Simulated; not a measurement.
# ErGaP2: from a guess to a relaxed structure, part 2 of 3

The task: take a trial cell of ErGaP2 to zero force and stress.

DFT PBE, scalar-relativistic, plane waves, PAW; 4f electrons in the core of a trivalent norm-conserving potential. Earlier steps stand in the parts before.

## 3. A loose first relaxation

Input file input.yaml:

```yaml
crystal:
  lattice:
    - [3.21613181, 0.0, 0.0]
    - [-1.6080659, 2.78525185, 0.0]
    - [0.0, 0.0, 8.7280142]
  atoms:
    - { symbol: Er, position: [0.0, 0.0, 0.5] }
    - { symbol: Ga, position: [0.66666667, 0.33333333, 0.0] }
    - { symbol: P, position: [0.66666667, 0.33333333, 0.32474416] }
    - { symbol: P, position: [0.66666667, 0.33333333, 0.67525584] }
basis:
  ecutwfc: 770
kpoints:
  mp_grid: { grid: [6, 6, 2] }
hamiltonian:
  xc: pbe
  pseudopotentials:
    kind: paw
    paw: { Er: "pseudopotentials/pbe/nc/lanthanide_3plus/Er.nc.paw" }
scf:
  occupations: { method: gaussian, width: 0.1 }
  lower_state_search: "off"
output:
  forces: true
  stress: true
  eigenvalues: true
relax:
  adjacent_minimum: "off"
  f_tol: 0.04
  max_steps: 70
  cell: { stress_tol: 0.4 }
```

The run is started by

```
$ dft run input.yaml --threads 1 --pin off --max-ram 2560MiB --backend cpu --events-out ev --progress --plain --runs-dir out
```

The log of the run:

```text
Warning: RAYON_NUM_THREADS=1 ignored (pool sized by the plan → 1); use --threads N
Er: read from a norm-conserving record beside PAW files; such a site has no one-centre terms, and under a hybrid no exact exchange with its core (scaled_semilocal), whatever hamiltonian.pseudopotentials.frozen_core_exchange says
Engine: dft, aarch64-unknown-linux-gnu
Pseudopotentials: kind: paw
Pseudopotential: Er, nc, valence charge 11, recommended cutoff 761.918815 eV (normal), <dir>
Pseudopotential: Ga, paw, valence charge 13, recommended cutoff 420 eV (normal), Ga.paw
Pseudopotential: P, paw, valence charge 5, recommended cutoff 420 eV (normal), P.paw
Functional definition: PBE
  parameter kappa = 0.804
  parameter beta = 0.06672455060314922
  exchange = pbe_x(kappa = kappa, mu = beta*pi^2/3)
  correlation = pbe_c(beta = beta)
Crystal: 4 atoms, lattice volume = 78.183 Å³
Basis set: ecut = 770 eV, 3837 PW (Γ), exchange–correlation on 60×60×160 points (8 copies of the dense FFT grid, shifted against one another)
Bands: 21, of which v1, the nominal top of the filled ones, is band 17 counted from 1 (16 counted from 0)
Symmetry: 12 space group operations
Space group: P-6m2 (ITA 187), of the structure as read, at distance tolerance 4.3e-5 Å
k-points: 14 of 72 (time reversal used)
Non-local potential: Er, projectors of the file, l = 0: 2, l = 1: 2, l = 2: 2, l = 3: 1
Non-local potential: Ga, projectors of the file, l = 0: 2, l = 1: 2, l = 2: 3, l = 3: 1
Non-local potential: P, projectors of the file, l = 0: 2, l = 1: 2, l = 2: 2
PAW form: soft (Blöchl's): semilocal exchange-correlation on the pseudo side does not see the compensation charge
PAW one-centre angular grid: Ga, 590 points (default); XC on 64 Gauss nodes
PAW one-centre angular grid: P, 110 points (default); XC on 64 Gauss nodes
Initial density: superposition of atomic densities (chi_scale 0.1, normalization cell, long waves kept (reshape's long-wave potential 0.29 eV rms))
Initial wavefunctions: pseudopotential atomic-orbital guess
Functional: x = pbe(κ = 0.804, μ = 0.2195149727645171), c = pbe(β = 0.06672455060314922)
SCF iter   1: F=—  HF=-6527.892282 eV  |F-HF|=—  |Δ(HF+E_count)|=         —  Δρ=8.86e-2  dr2=6.76e1  ethr=3.10e-3  ⟨swp⟩=6.6  Hψ=1694  notcnv=0
preconditioner: auto → Kerker (q_TF=auto, 2.375 Å⁻¹)  [metal: Δε(μ)=0.064 eV  Ē_g=9.407 eV  σ=0.100 eV  W_gap=0.32  n_scr=24 (ndim 8)  ℏωp=21.4 eV  f_vac=0.000  D(μ)=3.07/eV (n_scr^D=24)]
SCF iter   2: F=—  HF=-6522.762538 eV  |F-HF|=—  |Δ(HF+E_count)|=    5.13e0  Δρ=4.63e-2  dr2=2.31e1  ethr=3.10e-3  ⟨swp⟩=4.1  Hψ=719  notcnv=0
preconditioner: auto → Resta (q_TF=auto, 2.375 Å⁻¹)  ε∞=5.5  [insulator: Δε(μ)=0.343 eV  Ē_g=10.080 eV  σ=0.100 eV  W_gap=0.98  n_scr=24 (ndim 8)  ℏωp=21.4 eV  f_vac=0.000  D(μ)=0.16/eV (n_scr^D=0)  ε∞_Penn≈5.5]
SCF iter   3: F=—  HF=-6520.132335 eV  |F-HF|=—  |Δ(HF+E_count)|=    2.63e0  Δρ=1.94e-2  dr2=2.18e-1  ethr=3.10e-3  ⟨swp⟩=4.6  Hψ=787  notcnv=0  defer=1
SCF iter   4: F=—  HF=-6519.962409 eV  |F-HF|=—  |Δ(HF+E_count)|=   1.70e-1  Δρ=6.53e-3  dr2=6.14e-2  ethr=6.43e-4  ⟨swp⟩=3.1  Hψ=652  notcnv=0  defer=1
SCF iter   5: F=—  HF=-6519.954523 eV  |F-HF|=—  |Δ(HF+E_count)|=   7.89e-3  Δρ=2.70e-3  dr2=1.05e-2  ethr=1.81e-4  ⟨swp⟩=2.0  Hψ=416  notcnv=0  defer=1
SCF iter   6: F=—  HF=-6519.956662 eV  |F-HF|=—  |Δ(HF+E_count)|=   2.14e-3  Δρ=1.32e-3  dr2=1.19e-2  ethr=3.10e-5  ⟨swp⟩=1.4  Hψ=300  notcnv=0  defer=1
SCF iter   7: F=—  HF=-6519.956438 eV  |F-HF|=—  |Δ(HF+E_count)|=   2.24e-4  Δρ=5.87e-4  dr2=1.29e-3  ethr=3.10e-5  ⟨swp⟩=1.0  Hψ=301  notcnv=0  defer=1
SCF iter   8: F=—  HF=-6519.956513 eV  |F-HF|=—  |Δ(HF+E_count)|=   7.47e-5  Δρ=4.03e-4  dr2=5.37e-4  ethr=3.79e-6  ⟨swp⟩=1.6  Hψ=308  notcnv=0  defer=1
SCF iter   9: F=—  HF=-6519.956506 eV  |F-HF|=—  |Δ(HF+E_count)|=   7.07e-6  Δρ=2.16e-4  dr2=1.42e-4  ethr=1.58e-6  ⟨swp⟩=1.0  Hψ=293  notcnv=0  defer=1
SCF iter  10: F=—  HF=-6519.956509 eV  |F-HF|=—  |Δ(HF+E_count)|=   3.71e-6  Δρ=4.77e-5  dr2=1.01e-5  ethr=4.17e-7  ⟨swp⟩=1.1  Hψ=295  notcnv=0  defer=1
SCF iter  11: F=—  HF=-6519.956564 eV  |F-HF|=—  |Δ(HF+E_count)|=   5.49e-5  Δρ=1.52e-5  dr2=9.55e-7  ethr=2.97e-8  ⟨swp⟩=1.1  Hψ=295  notcnv=0  defer=1
SCF iter  12: F=-6519.956564 eV  HF=-6519.956564 eV  |F-HF|=2.35e-8  |Δ(HF+E_count)|=   1.58e-8  Δρ=3.14e-6  dr2=1.79e-8  ethr=2.94e-10  ⟨swp⟩=6.1  Hψ=1793  notcnv=0
SCF 1 converged in 12 iterations: F = -6519.956564 eV  dr2 = 1.79e-8
relax step   1: F+E_penalty+E_count = -6519.95656415 eV  Δ(F+E_penalty+E_count) = +0.000e0 eV  max|allowed force component| = 5.890e0 eV/Å  Δτ_max = 0.0000 Å  P = +26.905 GPa  Ω = 78.183 Å³  (12 SCF iters, dr2 threshold 1.00e-7 eV, accepted)
Crystal: 4 atoms, lattice volume = 84.296 Å³
Basis set: ecut = 770 eV, 4103 PW (Γ), exchange–correlation on 60×60×160 points (8 copies of the dense FFT grid, shifted against one another)
Initial density: handed on by an earlier stage of this run
Initial wavefunctions: those handed on with the density
SCF iter   1: F=—  HF=-6522.615143 eV  |F-HF|=—  |Δ(HF+E_count)|=         —  Δρ=1.74e-2  dr2=2.74e0  ethr=3.10e-3  ⟨swp⟩=8.0  Hψ=1808  notcnv=0
preconditioner: auto → Resta (q_TF=auto, 2.345 Å⁻¹)  ε∞=4.8  [insulator: Δε(μ)=0.136 eV  Ē_g=10.563 eV  σ=0.100 eV  W_gap=0.51  n_scr=24 (ndim 8)  ℏωp=20.6 eV  f_vac=0.000  D(μ)=3.99/eV (n_scr^D=38)  ε∞_Penn≈4.8]
SCF iter   2: F=—  HF=-6522.282342 eV  |F-HF|=—  |Δ(HF+E_count)|=   3.33e-1  Δρ=5.45e-3  dr2=5.09e-2  ethr=3.10e-3  ⟨swp⟩=3.5  Hψ=530  notcnv=0  defer=7
preconditioner: auto → Kerker (q_TF=auto, 2.345 Å⁻¹)  [metal: Δε(μ)=0.033 eV  Ē_g=10.268 eV  σ=0.100 eV  W_gap=0.18  n_scr=24 (ndim 8)  ℏωp=20.6 eV  f_vac=0.000  D(μ)=3.38/eV (n_scr^D=36)]
SCF iter   3: F=—  HF=-6522.273130 eV  |F-HF|=—  |Δ(HF+E_count)|=   9.21e-3  Δρ=3.51e-3  dr2=2.00e-2  ethr=1.50e-4  ⟨swp⟩=2.1  Hψ=504  notcnv=0  defer=6
SCF iter   4: F=—  HF=-6522.268818 eV  |F-HF|=—  |Δ(HF+E_count)|=   4.31e-3  Δρ=2.16e-3  dr2=9.97e-3  ethr=5.89e-5  ⟨swp⟩=2.0  Hψ=361  notcnv=0  defer=6
SCF iter   5: F=—  HF=-6522.267361 eV  |F-HF|=—  |Δ(HF+E_count)|=   1.46e-3  Δρ=8.56e-4  dr2=5.06e-4  ethr=2.93e-5  ⟨swp⟩=2.7  Hψ=510  notcnv=0  defer=6
SCF iter   6: F=—  HF=-6522.267190 eV  |F-HF|=—  |Δ(HF+E_count)|=   1.72e-4  Δρ=5.64e-4  dr2=1.64e-4  ethr=1.49e-6  ⟨swp⟩=3.0  Hψ=573  notcnv=0  defer=6
SCF iter   7: F=—  HF=-6522.267078 eV  |F-HF|=—  |Δ(HF+E_count)|=   1.12e-4  Δρ=6.32e-5  dr2=5.82e-6  ethr=4.82e-7  ⟨swp⟩=3.0  Hψ=518  notcnv=0  defer=6
SCF iter   8: F=—  HF=-6522.267079 eV  |F-HF|=—  |Δ(HF+E_count)|=   9.99e-7  Δρ=3.48e-5  dr2=9.08e-7  ethr=1.71e-8  ⟨swp⟩=2.1  Hψ=500  notcnv=0  defer=6
SCF iter   9: F=—  HF=-6522.267079 eV  |F-HF|=—  |Δ(HF+E_count)|=   4.03e-7  Δρ=9.42e-6  dr2=7.15e-8  ethr=1.18e-9  ⟨swp⟩=10.1  Hψ=1862  notcnv=0
SCF iter  10: F=-6522.267079 eV  HF=-6522.267079 eV  |F-HF|=4.24e-9  |Δ(HF+E_count)|=   2.04e-7  Δρ=1.63e-6  dr2=4.03e-9  ethr=2.10e-10  ⟨swp⟩=5.9  Hψ=1309  notcnv=0
SCF 2 converged in 10 iterations: F = -6522.267079 eV  dr2 = 4.03e-9
relax step   2: F+E_penalty+E_count = -6522.26707914 eV  Δ(F+E_penalty+E_count) = -2.311e0 eV  max|allowed force component| = 2.499e0 eV/Å  Δτ_max = 0.1950 Å  P = +8.413 GPa  Ω = 84.296 Å³  energy of the carried Pulay correction = -2.079e-4 eV  (10 SCF iters, dr2 threshold 4.00e-7 eV, accepted)
Crystal: 4 atoms, lattice volume = 83.490 Å³
Basis set: ecut = 770 eV, 4067 PW (Γ), exchange–correlation on 60×60×160 points (8 copies of the dense FFT grid, shifted against one another)
iter 1 solved again at ethr=7.51e-4 eV; its pass at ethr=3.10e-3 eV (dr2=2.55e-1 eV) is discarded
SCF iter   1: F=—  HF=-6522.785547 eV  |F-HF|=—  |Δ(HF+E_count)|=         —  Δρ=9.17e-3  dr2=2.39e-1  ethr=7.51e-4  ⟨swp⟩=1.2  Hψ=2077  notcnv=0
preconditioner: auto → Kerker (q_TF=auto, 2.349 Å⁻¹)  [metal: Δε(μ)=0.017 eV  Ē_g=10.338 eV  σ=0.100 eV  W_gap=0.09  n_scr=24 (ndim 8)  ℏωp=20.7 eV  f_vac=0.000  D(μ)=3.99/eV (n_scr^D=38)]
SCF iter   2: F=—  HF=-6522.766699 eV  |F-HF|=—  |Δ(HF+E_count)|=   1.88e-2  Δρ=5.52e-3  dr2=7.91e-2  ethr=7.04e-4  ⟨swp⟩=1.7  Hψ=310  notcnv=0
SCF iter   3: F=—  HF=-6522.765956 eV  |F-HF|=—  |Δ(HF+E_count)|=   7.43e-4  Δρ=2.62e-3  dr2=4.23e-3  ethr=2.33e-4  ⟨swp⟩=2.8  Hψ=550  notcnv=0
SCF iter   4: F=—  HF=-6522.758709 eV  |F-HF|=—  |Δ(HF+E_count)|=   7.25e-3  Δρ=1.06e-3  dr2=1.34e-3  ethr=1.24e-5  ⟨swp⟩=3.1  Hψ=544  notcnv=0
SCF iter   5: F=—  HF=-6522.758591 eV  |F-HF|=—  |Δ(HF+E_count)|=   1.18e-4  Δρ=5.03e-4  dr2=3.44e-4  ethr=3.94e-6  ⟨swp⟩=3.0  Hψ=546  notcnv=0
SCF iter   6: F=—  HF=-6522.758446 eV  |F-HF|=—  |Δ(HF+E_count)|=   1.45e-4  Δρ=1.46e-4  dr2=2.87e-5  ethr=1.01e-6  ⟨swp⟩=2.4  Hψ=522  notcnv=0
SCF iter   7: F=—  HF=-6522.758424 eV  |F-HF|=—  |Δ(HF+E_count)|=   2.20e-5  Δρ=6.06e-5  dr2=6.06e-6  ethr=8.45e-8  ⟨swp⟩=3.5  Hψ=560  notcnv=0
SCF iter   8: F=—  HF=-6522.758416 eV  |F-HF|=—  |Δ(HF+E_count)|=   7.71e-6  Δρ=1.08e-5  dr2=1.82e-7  ethr=1.18e-9  ⟨swp⟩=7.5  Hψ=2159  notcnv=0
SCF iter   9: F=-6522.758416 eV  HF=-6522.758416 eV  |F-HF|=5.69e-9  |Δ(HF+E_count)|=   1.67e-7  Δρ=2.25e-6  dr2=1.03e-8  ethr=5.35e-10  ⟨swp⟩=5.4  Hψ=1239  notcnv=0
SCF 3 converged in 9 iterations: F = -6522.758416 eV  dr2 = 1.03e-8
relax step   3: F+E_penalty+E_count = -6522.75841629 eV  Δ(F+E_penalty+E_count) = -4.913e-1 eV  max|allowed force component| = 2.375e-1 eV/Å  Δτ_max = 0.1991 Å  P = +1.103 GPa  Ω = 83.490 Å³  energy of the carried Pulay correction = -1.814e-4 eV  (9 SCF iters, dr2 threshold 4.00e-7 eV, accepted)
[... from here on, the SCF cycles and remarks between the steps are left out ...]
relax step   4: F+E_penalty+E_count = -6523.03256293 eV  Δ(F+E_penalty+E_count) = -2.741e-1 eV  max|allowed force component| = 1.228e-1 eV/Å  Δτ_max = 0.0047 Å  P = +0.659 GPa  Ω = 88.029 Å³  energy of the carried Pulay correction = -3.273e-4 eV  (8 SCF iters, dr2 threshold 4.00e-7 eV, accepted)
relax step   5: F+E_penalty+E_count = -6523.37187730 eV  Δ(F+E_penalty+E_count) = -3.393e-1 eV  max|allowed force component| = 8.134e-2 eV/Å  Δτ_max = 0.0046 Å  P = +1.407 GPa  Ω = 92.145 Å³  energy of the carried Pulay correction = -4.530e-4 eV  (9 SCF iters, dr2 threshold 4.00e-7 eV, accepted)
relax step   6: F+E_penalty+E_count = -6523.67169104 eV  Δ(F+E_penalty+E_count) = -2.998e-1 eV  max|allowed force component| = 5.883e-1 eV/Å  Δτ_max = 0.0061 Å  P = +3.027 GPa  Ω = 95.579 Å³  energy of the carried Pulay correction = -5.534e-4 eV  (8 SCF iters, dr2 threshold 4.00e-7 eV, accepted)
relax step   7: F+E_penalty+E_count = -6524.01455881 eV  Δ(F+E_penalty+E_count) = -3.429e-1 eV  max|allowed force component| = 8.203e-2 eV/Å  Δτ_max = 0.0800 Å  P = +1.875 GPa  Ω = 101.084 Å³  energy of the carried Pulay correction = -7.064e-4 eV  (8 SCF iters, dr2 threshold 4.00e-7 eV, accepted)
relax step   8: F+E_penalty+E_count = -6524.15460424 eV  Δ(F+E_penalty+E_count) = -1.400e-1 eV  max|allowed force component| = 8.362e-1 eV/Å  Δτ_max = 0.0198 Å  P = +3.141 GPa  Ω = 104.528 Å³  energy of the carried Pulay correction = -7.975e-4 eV  (7 SCF iters, dr2 threshold 4.00e-7 eV, accepted)
relax step   9: F+E_penalty+E_count = -6524.00796656 eV  Δ(F+E_penalty+E_count) = +1.466e-1 eV  max|allowed force component| = 1.661e0 eV/Å  Δτ_max = 0.1793 Å  P = -1.383 GPa  Ω = 113.246 Å³  energy of the carried Pulay correction = -1.014e-3 eV  (8 SCF iters, dr2 threshold 4.00e-7 eV, rejected (line search))
relax step  10: F+E_penalty+E_count = -6524.21853550 eV  Δ(F+E_penalty+E_count) = -6.393e-2 eV  max|allowed force component| = 1.078e-1 eV/Å  Δτ_max = 0.0342 Å  P = +0.665 GPa  Ω = 107.830 Å³  energy of the carried Pulay correction = -8.818e-4 eV  (9 SCF iters, accepted)
relax step  11: F+E_penalty+E_count = -6524.22112587 eV  Δ(F+E_penalty+E_count) = -2.590e-3 eV  max|allowed force component| = 1.492e-2 eV/Å  Δτ_max = 0.0039 Å  P = -0.048 GPa  Ω = 108.953 Å³  energy of the carried Pulay correction = -9.097e-4 eV  (6 SCF iters, dr2 threshold 4.00e-7 eV, accepted)
relax step  12: F+E_penalty+E_count = -6524.33809934 eV  Δ(F+E_penalty+E_count) = -1.170e-1 eV  max|allowed force component| = 1.425e-2 eV/Å  Δτ_max = 0.0000 Å  P = +0.910 GPa  Ω = 108.953 Å³  stress off target by 1.31e0 GPa  SCF on the basis re-selected at this cell (its energy is not comparable with the rows above)  (7 SCF iters)
relax step  13: F+E_penalty+E_count = -6524.35015137 eV  Δ(F+E_penalty+E_count) = -1.205e-2 eV  max|allowed force component| = 1.429e-3 eV/Å  Δτ_max = 0.0089 Å  P = +0.162 GPa  Ω = 111.190 Å³  energy of the carried Pulay correction = -4.722e-5 eV  (6 SCF iters, dr2 threshold 4.00e-7 eV, accepted)
iter 1 solved again at ethr=1.93e-8 eV; its pass at ethr=3.10e-3 eV (dr2=6.55e-6 eV) is discarded
SCF iter   1: F=—  HF=-6524.350153 eV  |F-HF|=—  |Δ(HF+E_count)|=         —  Δρ=1.57e-5  dr2=2.49e-7  ethr=1.93e-8  ⟨swp⟩=4.9  Hψ=2889  notcnv=0
preconditioner: auto → Resta (q_TF=auto, 2.239 Å⁻¹)  ε∞=3.8  [insulator: Δε(μ)=0.249 eV  Ē_g=10.765 eV  σ=0.100 eV  W_gap=0.92  n_scr=22 (ndim 8)  ℏωp=18.0 eV  f_vac=0.024  D(μ)=0.16/eV (n_scr^D=0)  ε∞_Penn≈3.8]
SCF iter   2: F=—  HF=-6524.350204 eV  |F-HF|=—  |Δ(HF+E_count)|=   5.11e-5  Δρ=1.02e-5  dr2=1.27e-7  ethr=7.33e-10  ⟨swp⟩=2.0  Hψ=470  notcnv=0
SCF iter   3: F=—  HF=-6524.350204 eV  |F-HF|=—  |Δ(HF+E_count)|=   3.89e-7  Δρ=4.37e-6  dr2=2.77e-8  ethr=3.73e-10  ⟨swp⟩=2.0  Hψ=474  notcnv=0
SCF iter   4: F=-6524.350204 eV  HF=-6524.350204 eV  |F-HF|=9.95e-9  |Δ(HF+E_count)|=   6.96e-9  Δρ=1.55e-6  dr2=2.39e-9  ethr=7.53e-12  ⟨swp⟩=6.6  Hψ=1906  notcnv=0
SCF 14 converged in 4 iterations: F = -6524.350204 eV  dr2 = 2.39e-9
relax step  14: F+E_penalty+E_count = -6524.35020403 eV  Δ(F+E_penalty+E_count) = -5.267e-5 eV  max|allowed force component| = 1.478e-3 eV/Å  Δτ_max = 0.0000 Å  P = +0.163 GPa  Ω = 111.190 Å³  stress off target by 3.21e-1 GPa  SCF on the basis re-selected at this cell (its energy is not comparable with the rows above)  (4 SCF iters)
basis re-selected at this cell: Δ(F+E_penalty+E_count) = -5.267e-5 eV, ΔP = +0.001 GPa vs the last step (what re-selecting the basis moved, of the pressure what is left beyond the Pulay correction that the steps carried, after the strain that the cell walked since its last selection, with what the two solves' SCF thresholds leave and, on support functions, any second-order correction that the steps lacked; it is no measure of the basis error at this ecutwfc). This SCF's stress stands 3.21e-1 GPa from its target on what of the cell is left free (relax.cell.stress_tol is 4.00e-1 GPa) and its largest allowed force component is 1.48e-3 eV/Å (relax.f_tol is 4.00e-2 eV/Å): within both
SCF converged after 4 iterations
Free energy (F): -6524.350204 eV
Harris-Foulkes:  -6524.350204 eV  (|F-HF|=9.95e-9)
Internal energy: -6524.349392 eV  (E = F + TS)
E sigma→0 (E₀):  -6524.349798 eV
Entropy (-TS):   -0.000812 eV (-0.203 meV/atom)
Fermi energy:    5.618068 eV
--- Per-component energies (eV) ---
  E_band       = -277.580985
  E_kinetic    = 556.390885
  E_local      = -3248.231667  (includes V_loc(G=0)·N_el)
  E_nonlocal   = 485.039940
  E_hartree    = 1368.214172
  E_xc         = -505.038030
  E_vxc        = -385.886175  (∫ρ·V_xc dr)
  E_paw        = -3124.683759  (= ΣΔE_a)
  E_vpaw       = -421.323353  (= ΣTr[D̂ρ^β])
  E_aug_tail   = -0.000002  (compensation charges beyond the density's cutoff)
  E_ewald      = -2056.040931
  E_smearing   = -0.000812  (= −TS)
  E_closure    = 0.000000  (closes the sum)
  Σ components = -6524.350204   (vs F -6524.350204, Δ=0.00e0)
--- Forces (eV/Å), atoms counted from 1 ---
  atom   1  Er    -0.00000000    -0.00000000     0.00000000
  atom   2  Ga     0.00000000     0.00000000    -0.00000000
  atom   3  P     -0.00000000    -0.00000000    -0.00147755
  atom   4  P     -0.00000000    -0.00000000     0.00147755
  max |Σ_I F_I| component: 1.30e-16 eV/Å
--- Stress (GPa, compression-positive) ---
        0.321056       0.000000      -0.000000
        0.000000       0.321056       0.000000
       -0.000000       0.000000      -0.152691
  P = ⅓ Tr σ = 0.1631 GPa (1.631 kbar)
--- Band table (eV; the first three rows and the last of 14) ---
  k-point 0: bands = ["-45.0192", "-18.8230", "-18.8230", "-18.7909", "-9.8313", "-9.6952", "-9.6952", "-9.5804", "-9.5804", "-5.1137", "-3.5740", "-0.9855", "4.1349", "4.1349", "4.6985", "5.5002", "5.5002", "6.1234", "8.1114", "8.3036", "8.3036"]
  k-point 1: bands = ["-45.0192", "-18.8230", "-18.8230", "-18.7910", "-9.8259", "-9.6952", "-9.6952", "-9.5804", "-9.5804", "-4.8129", "-4.3025", "1.2150", "1.2542", "4.3321", "4.3321", "5.0707", "5.0707", "8.1271", "8.8513", "8.8513", "9.1471"]
  k-point 2: bands = ["-45.0185", "-18.8484", "-18.8286", "-18.7863", "-9.8295", "-9.6954", "-9.6927", "-9.5819", "-9.5808", "-4.9559", "-3.5333", "-0.7977", "3.4574", "4.2331", "4.5265", "5.1792", "5.2308", "6.3454", "7.1338", "8.2319", "9.1758"]
  k-point 13: bands = ["-45.0164", "-18.9043", "-18.8801", "-18.7702", "-9.8225", "-9.6900", "-9.6899", "-9.5848", "-9.5846", "-4.0304", "-3.8996", "1.5235", "1.9991", "3.0093", "3.0901", "3.7064", "3.7268", "7.1048", "7.8655", "8.3143", "8.5736"]
--- Relaxed structure (12 steps of the walk, 11 accepted, 2 SCFs on fresh bases) ---
  F+E_penalty+E_count = -6524.35020403 eV   max|allowed force component| = 1.478e-3 eV/Å   (the final SCF, on the basis selected at the relaxed cell)
  cell:  # Å, volume = 111.1898 Å³
    - [4.184376056888215, -3.75583284379363e-9, 8.403474162776743e-18]
    - [-2.092188025191461, 3.62377596613047, -4.201737074856086e-18]
    - [2.2805545962332607e-17, 5.3070328993899275e-33, 7.332854755296725]
  atoms:
    - { symbol: Er, position: [-4.625929283057829e-17, 9.25185840067953e-18, 0.49999999999999994] }
    - { symbol: Ga, position: [0.6666666666666665, 0.33333333333333337, -3.9750702421561396e-19] }
    - { symbol: P, position: [0.6666666666666665, 0.33333333333333337, 0.2970891039387479] }
    - { symbol: P, position: [0.6666666666666665, 0.33333333333333337, 0.7029108960612521] }
```

It took 1.9 min on 1 thread of Arm Neoverse V1, shared host; peak memory 0.42 GiB.

Relaxation path:

```csv
step,E - E(step 1) (eV/cell),largest force component (eV/Å),pressure (GPa),volume (Å³)
1,0.0000,5.8896,26.90,78.18
2,-2.3105,2.4993,8.41,84.30
3,-2.8019,0.2375,1.10,83.49
4,-3.0760,0.1228,0.66,88.03
5,-3.4153,0.0813,1.41,92.14
6,-3.7151,0.5883,3.03,95.58
7,-4.0580,0.0820,1.87,101.08
8,-4.1980,0.8362,3.14,104.53
9,-4.0514,1.6605,-1.38,113.25
10,-4.2620,0.1078,0.67,107.83
11,-4.2646,0.0149,-0.05,108.95
12,-4.3815,0.0142,0.91,108.95
13,-4.3936,0.0014,0.16,111.19
14,-4.3936,0.0015,0.16,111.19
```

Step 1 is the start. Steps 12, 14 each repeat the geometry before them on a plane-wave basis chosen anew, so the energy can jump there without any move. Step 9 was tried and not accepted.

|  | before | after | change |
| --- | --- | --- | --- |
| a (Å) | 3.216 | 4.184 | +30.1 % |
| b (Å) | 3.216 | 4.184 | +30.1 % |
| c (Å) | 8.728 | 7.333 | -16.0 % |
| volume (Å³/atom) | 19.55 | 27.80 | +42.2 % |
| shortest distance (Å) | 2.406 | 2.179 | -9.4 % |
| space group (0.01 Å) | P-6m2 | P-6m2 | same |

Forces and stress were held to the start's 12 operations: a distortion of lower symmetry was not tested.

## 4. Another rough relaxation

The end of the coarse run is made exact in the group found at a tolerance of 0.06 Å and reduced to its primitive cell.

Input file input.yaml:

```yaml
crystal:
  lattice:
    - [4.1843760569, 0.0, 0.0]
    - [-2.0921880284, 3.6237759643, 0.0]
    - [0.0, 0.0, 7.3328547553]
  atoms:
    - { symbol: Er, position: [0.0, 0.0, 0.5] }
    - { symbol: Ga, position: [0.6666666667, 0.3333333333, 0.0] }
    - { symbol: P, position: [0.6666666667, 0.3333333333, 0.2970891039] }
    - { symbol: P, position: [0.6666666667, 0.3333333333, 0.7029108961] }
basis:
  ecutwfc: 770
kpoints:
  mp_grid: { grid: [6, 6, 4] }
hamiltonian:
  xc: pbe
  pseudopotentials:
    kind: paw
    paw: { Er: "pseudopotentials/pbe/nc/lanthanide_3plus/Er.nc.paw" }
scf:
  occupations: { method: gaussian, width: 0.1 }
  lower_state_search: "off"
output:
  forces: true
  stress: true
  eigenvalues: true
relax:
  adjacent_minimum: "off"
  f_tol: 0.04
  max_steps: 70
  cell: { stress_tol: 0.4 }
```

The run is started by

```
$ dft run input.yaml --threads 1 --pin off --max-ram 2560MiB --backend cpu --events-out ev --progress --plain --runs-dir out
```

The log of the run (excerpt; [...] marks lines left out):

```text
[...]
relax step   5: F+E_penalty+E_count = -6524.57932696 eV  Δ(F+E_penalty+E_count) = -2.940e-5 eV  max|allowed force component| = 4.637e-3 eV/Å  Δτ_max = 0.0000 Å  P = -0.015 GPa  Ω = 112.320 Å³  stress off target by 7.07e-2 GPa  SCF on the basis re-selected at this cell (its energy is not [...]
SCF converged after 4 iterations
Free energy (F): -6524.579327 eV
[...]
E sigma→0 (E₀):  -6524.579276 eV
[...]
    - [-2.1122796472981302, 3.65857566897232, -2.4732222251732742e-20]
    - [8.668331482774536e-20, -5.188555575750805e-33, 7.2671208124850235]
  atoms:
    - { symbol: Er, position: [-4.1633363423443364e-17, 1.0020432973902587e-33, 0.5000000000000001] }
    - { symbol: Ga, position: [0.6666666666666666, 0.33333333333333337, -2.858802261199803e-35] }
    - { symbol: P, position: [0.6666666666666666, 0.33333333333333337, 0.3026817334429044] }
    - { symbol: P, position: [0.6666666666666666, 0.33333333333333337, 0.6973182665570957] }
```

Run time: 66 s. Hardware: 1 thread of Arm Neoverse V1, shared host; peak memory 0.46 GiB.

(Part 2 of 3 ends here.)
